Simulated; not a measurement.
# Cl9HSi3Sn: one molecule under many settings

How do the results and run time of Cl9HSi3Sn respond when the settings are drawn wide?

The runs use an electronic-structure code, Gaussian basis; the settings change from run to run.

1 further run of the same task is left out (for a known fault of the program).

## (1) The molecule

An earlier PBE0-D4 in a triple-zeta def2 set relaxation fixed the geometry. Sn takes a core potential in def2 sets; no spin-orbit term is included.

SMILES `Cl[Si](Cl)(Cl)[SnH]([Si](Cl)(Cl)Cl)[Si](Cl)(Cl)Cl`, 14 atoms, charge 0, spin multiplicity 1.

Atoms are counted from 1 here; the program's logs count them from 0.

Bond lengths: Cl1–Si2 2.040 Å, Si2–Cl3 2.040 Å, Si2–Cl4 2.038 Å, Si2–Sn5 2.559 Å, Sn5–Si6 2.559 Å, Sn5–Si10 2.559 Å, Sn5–H14 1.702 Å, Si6–Cl7 2.038 Å, Si6–Cl8 2.040 Å, Si6–Cl9 2.040 Å, Si10–Cl11 2.040 Å, Si10–Cl12 2.038 Å, Si10–Cl13 2.040 Å. Angles: Cl1–Si2–Cl3 108.7°, Cl1–Si2–Cl4 108.6°, Cl1–Si2–Sn5 110.7°, Cl3–Si2–Cl4 108.6°, Cl3–Si2–Sn5 110.6°, Cl4–Si2–Sn5 109.6°, Si2–Sn5–Si6 108.0°, Si2–Sn5–Si10 108.0°, Si2–Sn5–H14 110.9°, Si6–Sn5–Si10 108.0°, Si6–Sn5–H14 110.9°, Si10–Sn5–H14 110.9°, Sn5–Si6–Cl7 109.6°, Sn5–Si6–Cl8 110.6°, Sn5–Si6–Cl9 110.7°, Cl7–Si6–Cl8 108.6°, Cl7–Si6–Cl9 108.6°, Cl8–Si6–Cl9 108.7° and more.

Coordinates:

```mol
Cl9HSi3Sn
  3D, bonds by distance, orders not assigned

 14 13  0  0  0  0  0  0  0  0999 V2000
   -0.9623    2.8710    2.3338 Cl  0  0
   -0.6825    0.8607    2.1264 Si  0  0
    0.2163    0.1485    3.8139 Cl  0  0
   -2.5045   -0.0322    1.9349 Cl  0  0
    0.7440    0.3560    0.0626 Sn  0  0
   -0.5146    1.2085   -1.9962 Si  0  0
   -2.3381    0.3050   -2.1072 Cl  0  0
   -0.7946    3.2263   -1.8836 Cl  0  0
    0.5245    0.7869   -3.7006 Cl  0  0
    0.9665   -2.1851   -0.1426 Si  0  0
    2.0378   -2.6816   -1.8065 Cl  0  0
   -0.8848   -3.0251   -0.2876 Cl  0  0
    1.9056   -2.9599    1.4945 Cl  0  0
    2.2740    1.0918    0.1870 H   0  0
  1  2  8  0
  2  3  8  0
  2  4  8  0
  2  5  8  0
  5  6  8  0
  6  7  8  0
  6  8  8  0
  6  9  8  0
  5 10  8  0
 10 11  8  0
 10 12  8  0
 10 13  8  0
  5 14  8  0
M  END
```

## (2) RPA/def2-SVPD

This run has multiplicity 3, restricted open-shell orbitals, the search for lower states set to off.

The input, in.yaml:

```yaml
crystal:
  periodic: [false, false, false]
  atoms:
    - {symbol: Cl, position_ang: [-0.962293, 2.870973, 2.333776]}
    - {symbol: Si, position_ang: [-0.682506, 0.860666, 2.126428]}
    - {symbol: Cl, position_ang: [0.216277, 0.148451, 3.813896]}
    - {symbol: Cl, position_ang: [-2.504498, -0.032241, 1.934950]}
    - {symbol: Sn, position_ang: [0.743957, 0.356045, 0.062579]}
    - {symbol: Si, position_ang: [-0.514609, 1.208484, -1.996157]}
    - {symbol: Cl, position_ang: [-2.338083, 0.305042, -2.107222]}
    - {symbol: Cl, position_ang: [-0.794605, 3.226308, -1.883630]}
    - {symbol: Cl, position_ang: [0.524535, 0.786947, -3.700592]}
    - {symbol: Si, position_ang: [0.966461, -2.185078, -0.142636]}
    - {symbol: Cl, position_ang: [2.037765, -2.681630, -1.806479]}
    - {symbol: Cl, position_ang: [-0.884780, -3.025063, -0.287588]}
    - {symbol: Cl, position_ang: [1.905565, -2.959927, 1.494517]}
    - {symbol: H, position_ang: [2.274012, 1.091826, 0.186959]}
basis:
  gaussian: {orbitals: def2-SVPD}
magnetization: {spin_polarized: false, initial_magnetization: 2}
hamiltonian: {xc: {name: HF}}
correlation: {method: rpa}
scf: {lower_state_search: off}
```

On the command line:

```console
$ dft run in.yaml --threads 11 --pin off --events-out ev --progress --plain --max-ram 174080MiB --backend cuda --devices 0, --max-vram 75GiB
```

Standard output:

```text
Functional definition: HF
  name "HF"
  cite "Fock, Z. Phys. 61, 126 (1930) doi:10.1007/BF01340294"
  parent pbe
  exchange = exact_x
  correlation = 0
these checks for a lower state are left out or cut short: stability, starts, cluster_reference, orbital_swaps, neighbouring_geometries, increment
3400 factors; integrals over basis functions are off by at most 6.0e-4 eV
mean field evaluation 1: about -141899.9673 eV, gradient 3.9e1 eV
mean field evaluation 2: about -141900.0202 eV, gradient 3.9e1 eV
mean field evaluation 4: about -141906.1486 eV, gradient 4.9e0 eV
mean field evaluation 8: about -141906.8262 eV, gradient 8.1e-1 eV
mean field evaluation 16: about -141906.8502 eV, gradient 5.0e-2 eV
mean field -141906.89184891 eV, -5214.9820875016 hartree, gradient 3.8e-6 eV, S^2 2.000000; 0 other end points of the search recorded, 0 dependent functions left out
64 core orbitals not correlated: weight in the atoms' cores, before any rotation towards them, 1.000 or more for the frozen orbitals, at most 0.000 for the correlated occupied ones
reference -141906.89184891 eV, -5214.9820875016 hartree; 46, 44 occupied and 245, 247 virtual orbitals, 3400 factors
Total energy: -141958.33385979 eV, -5216.8725465325 hartree
Checks for a lower state left out: stability, starts, cluster_reference, orbital_swaps, neighbouring_geometries, increment
```

Wall time 7.5 s (1 × H100 with 11 threads of AMD EPYC 7R13, shared host); peak host memory 2 GiB.

## (3) BHLYP/def2-TZVPP

Set apart from the defaults: charge +1, multiplicity 2, restricted open-shell orbitals, atoms shaken by 0.08 Å, the search for lower states set to off.

The input, in.yaml:

```yaml
crystal:
  periodic: [false, false, false]
  atoms:
    - {symbol: Cl, position_ang: [-0.874264, 2.805755, 2.327954]}
    - {symbol: Si, position_ang: [-0.547760, 0.795765, 2.045825]}
    - {symbol: Cl, position_ang: [0.323729, 0.171144, 3.855854]}
    - {symbol: Cl, position_ang: [-2.598520, 0.154684, 1.836352]}
    - {symbol: Sn, position_ang: [0.860982, 0.297270, 0.083663]}
    - {symbol: Si, position_ang: [-0.543468, 1.277262, -2.156685]}
    - {symbol: Cl, position_ang: [-2.417619, 0.374047, -2.106883]}
    - {symbol: Cl, position_ang: [-0.708130, 3.202597, -1.871061]}
    - {symbol: Cl, position_ang: [0.470625, 0.787744, -3.598930]}
    - {symbol: Si, position_ang: [1.038331, -2.120950, -0.146122]}
    - {symbol: Cl, position_ang: [2.080664, -2.755578, -1.896693]}
    - {symbol: Cl, position_ang: [-0.774721, -2.904270, -0.261561]}
    - {symbol: Cl, position_ang: [1.887679, -2.858721, 1.461709]}
    - {symbol: H, position_ang: [2.289602, 1.083243, 0.295028]}
basis:
  gaussian: {orbitals: def2-TZVPP}
total_charge: 1
magnetization: {spin_polarized: false, initial_magnetization: 1}
hamiltonian: {xc: {name: BHLYP}}
scf: {lower_state_search: off}
output: {forces: true}
```

Launched as before.

Standard output, shortened:

```text
Functional definition: BHLYP
  name "BHLYP"
  cite "Becke, J. Chem. Phys. 98, 1372 (1993) doi:10.1063/1.464304"
  cite "Becke, Phys. Rev. A 38, 3098 (1988) doi:10.1103/PhysRevA.38.3098"
  cite "Lee, Yang & Parr, Phys. Rev. B 37, 785 (1988) doi:10.1103/PhysRevB.37.785"
[...]
4569 factors; their error is unknown
[...]
mean field -142189.88046023 eV, -5225.3817271508 hartree, gradient 5.6e-6 eV, S^2 0.750000; 0 other end points of the search recorded, 0 dependent functions left out
[...]
reference -142189.88077653 eV, -5225.3817387747 hartree; 109, 108 occupied and 459, 460 virtual orbitals, 4569 factors
Total energy: -142189.88077653 eV, -5225.3817387747 hartree
Atom 0 at    -0.874264     2.805755     2.327954 Å, force     0.502999    -0.330147    -0.374704 eV/Å
Atom 1 at    -0.547760     0.795765     2.045825 Å, force    -3.040350     0.891157     2.769689 eV/Å
[...]
Atom 6 at    -2.417619     0.374047    -2.106883 Å, force     1.542534     0.493722     0.215917 eV/Å
Atom 7 at    -0.708130     3.202597    -1.871061 Å, force     0.116996     0.888806     0.452014 eV/Å
Atom 8 at     0.470625     0.787744    -3.598930 Å, force     3.058543    -1.541208    -3.906385 eV/Å
Atom 9 at     1.038331    -2.120950    -0.146122 Å, force     0.900124    -2.349832    -2.820060 eV/Å
Atom 10 at     2.080664    -2.755578    -1.896693 Å, force    -0.681827     0.781651     1.387803 eV/Å
Atom 11 at    -0.774721    -2.904270    -0.261561 Å, force    -1.005215    -0.143534    -0.124182 eV/Å
Atom 12 at     1.887679    -2.858721     1.461709 Å, force     0.767026    -0.052530     1.012814 eV/Å
Atom 13 at     2.289602     1.083243     0.295028 Å, force     0.650186     0.553445    -0.218491 eV/Å
Dipole moment:     0.382298     0.516720    -0.961726 e Å
Checks for a lower state left out: stability, starts, cluster_reference, orbital_swaps, neighbouring_geometries, increment
```

Run time: 6 s. Hardware: 1 × H100 with 11 threads of AMD EPYC 7R13, shared host; peak host memory 3 GiB.

Largest force 5.608 eV/Å.

## (4) wPBEh/def2-mTZVP

The input, in.yaml:

```yaml
crystal:
  periodic: [false, false, false]
  atoms:
    - {symbol: Cl, position_ang: [-0.962293, 2.870973, 2.333776]}
    - {symbol: Si, position_ang: [-0.682506, 0.860666, 2.126428]}
    - {symbol: Cl, position_ang: [0.216277, 0.148451, 3.813896]}
    - {symbol: Cl, position_ang: [-2.504498, -0.032241, 1.934950]}
    - {symbol: Sn, position_ang: [0.743957, 0.356045, 0.062579]}
    - {symbol: Si, position_ang: [-0.514609, 1.208484, -1.996157]}
    - {symbol: Cl, position_ang: [-2.338083, 0.305042, -2.107222]}
    - {symbol: Cl, position_ang: [-0.794605, 3.226308, -1.883630]}
    - {symbol: Cl, position_ang: [0.524535, 0.786947, -3.700592]}
    - {symbol: Si, position_ang: [0.966461, -2.185078, -0.142636]}
    - {symbol: Cl, position_ang: [2.037765, -2.681630, -1.806479]}
    - {symbol: Cl, position_ang: [-0.884780, -3.025063, -0.287588]}
    - {symbol: Cl, position_ang: [1.905565, -2.959927, 1.494517]}
    - {symbol: H, position_ang: [2.274012, 1.091826, 0.186959]}
basis:
  gaussian: {orbitals: def2-mTZVP}
hamiltonian: {xc: {name: wPBEh}}
```

The command is unchanged.

Standard output, shortened:

```text
Functional definition: wPBEh
  name "wPBEh"
  cite "Heyd, Scuseria & Ernzerhof, J. Chem. Phys. 118, 8207 (2003) doi:10.1063/1.1564060"
  cite "Krukau, Vydrov, Izmaylov & Scuseria, J. Chem. Phys. 125, 224106 (2006) doi:10.1063/1.2404663"
  cite "Heyd & Scuseria, J. Chem. Phys. 120, 7274 (2004) doi:10.1063/1.1668634"
  cite "Ernzerhof & Perdew, J. Chem. Phys. 109, 3313 (1998) doi:10.1063/1.476928"
  cite "Perdew, Burke & Ernzerhof, Phys. Rev. Lett. 77, 3865 (1996) doi:10.1103/PhysRevLett.77.3865"
  parent pbe
[...]
2675 factors; integrals over basis functions are off by at most 1.2e-3 eV
192 factors; integrals over basis functions are off by at most 2.1e-7 eV
[...]
mean field -142159.42002718 eV, -5224.2623268831 hartree, gradient 6.9e-5 eV, S^2 0.000000; 0 other end points of the search recorded, 0 dependent functions left out
reference -142159.42009317 eV, -5224.2623293083 hartree; 109, 109 occupied and 194, 194 virtual orbitals, 2675 factors
Total energy: -142159.42009317 eV, -5224.2623293083 hartree
```

Run time: 6.5 s. Hardware: 1 × H100 with 11 threads of AMD EPYC 7R13, shared host.

## (5) rPW86-PBE/ANO-RCC-VTZP

This run has rVV10 dispersion.

in.yaml: that of step 4 with these lines changed.

```diff
@@ -18,3 +18,3 @@
 basis:
-  gaussian: {orbitals: def2-mTZVP}
-hamiltonian: {xc: {name: wPBEh}}
+  gaussian: {orbitals: ANO-RCC-VTZP}
+hamiltonian: {xc: {name: rPW86-PBE}, dispersion: rvv10}
```

Same command.

Standard output, shortened:

```text
Functional definition: rPW86-PBE+rVV10
  name "rPW86-PBE+rVV10"
  cite "Murray, Lee & Langreth, J. Chem. Theory Comput. 5, 2754 (2009) doi:10.1021/ct900365q"
  cite "Perdew, Burke & Ernzerhof, Phys. Rev. Lett. 77, 3865 (1996) doi:10.1103/PhysRevLett.77.3865"
  cite "Vydrov & Van Voorhis, J. Chem. Phys. 133, 244103 (2010) doi:10.1063/1.3521275"
  cite "Sabatini, Gorni & de Gironcoli, Phys. Rev. B 87, 041108(R) (2013) doi:10.1103/PhysRevB.87.041108"
  parent "pbe"
[...]
4657 factors; their error is unknown
[...]
mean field -304978.02232581 eV, -11207.7355989453 hartree, gradient 4.7e-5 eV, S^2 0.000000; 0 other end points of the search recorded, 0 dependent functions left out
reference -304978.02254754 eV, -11207.7356070938 hartree; 123, 123 occupied and 367, 367 virtual orbitals, 4657 factors
Total energy: -304978.02254754 eV, -11207.7356070938 hartree
Relativity: scalar
```

Run time: 9.5 s. Hardware: 1 × H100 with 11 threads of AMD EPYC 7R13, shared host; peak host memory 1.7 GiB.

(Continued in part 2 of 2.)
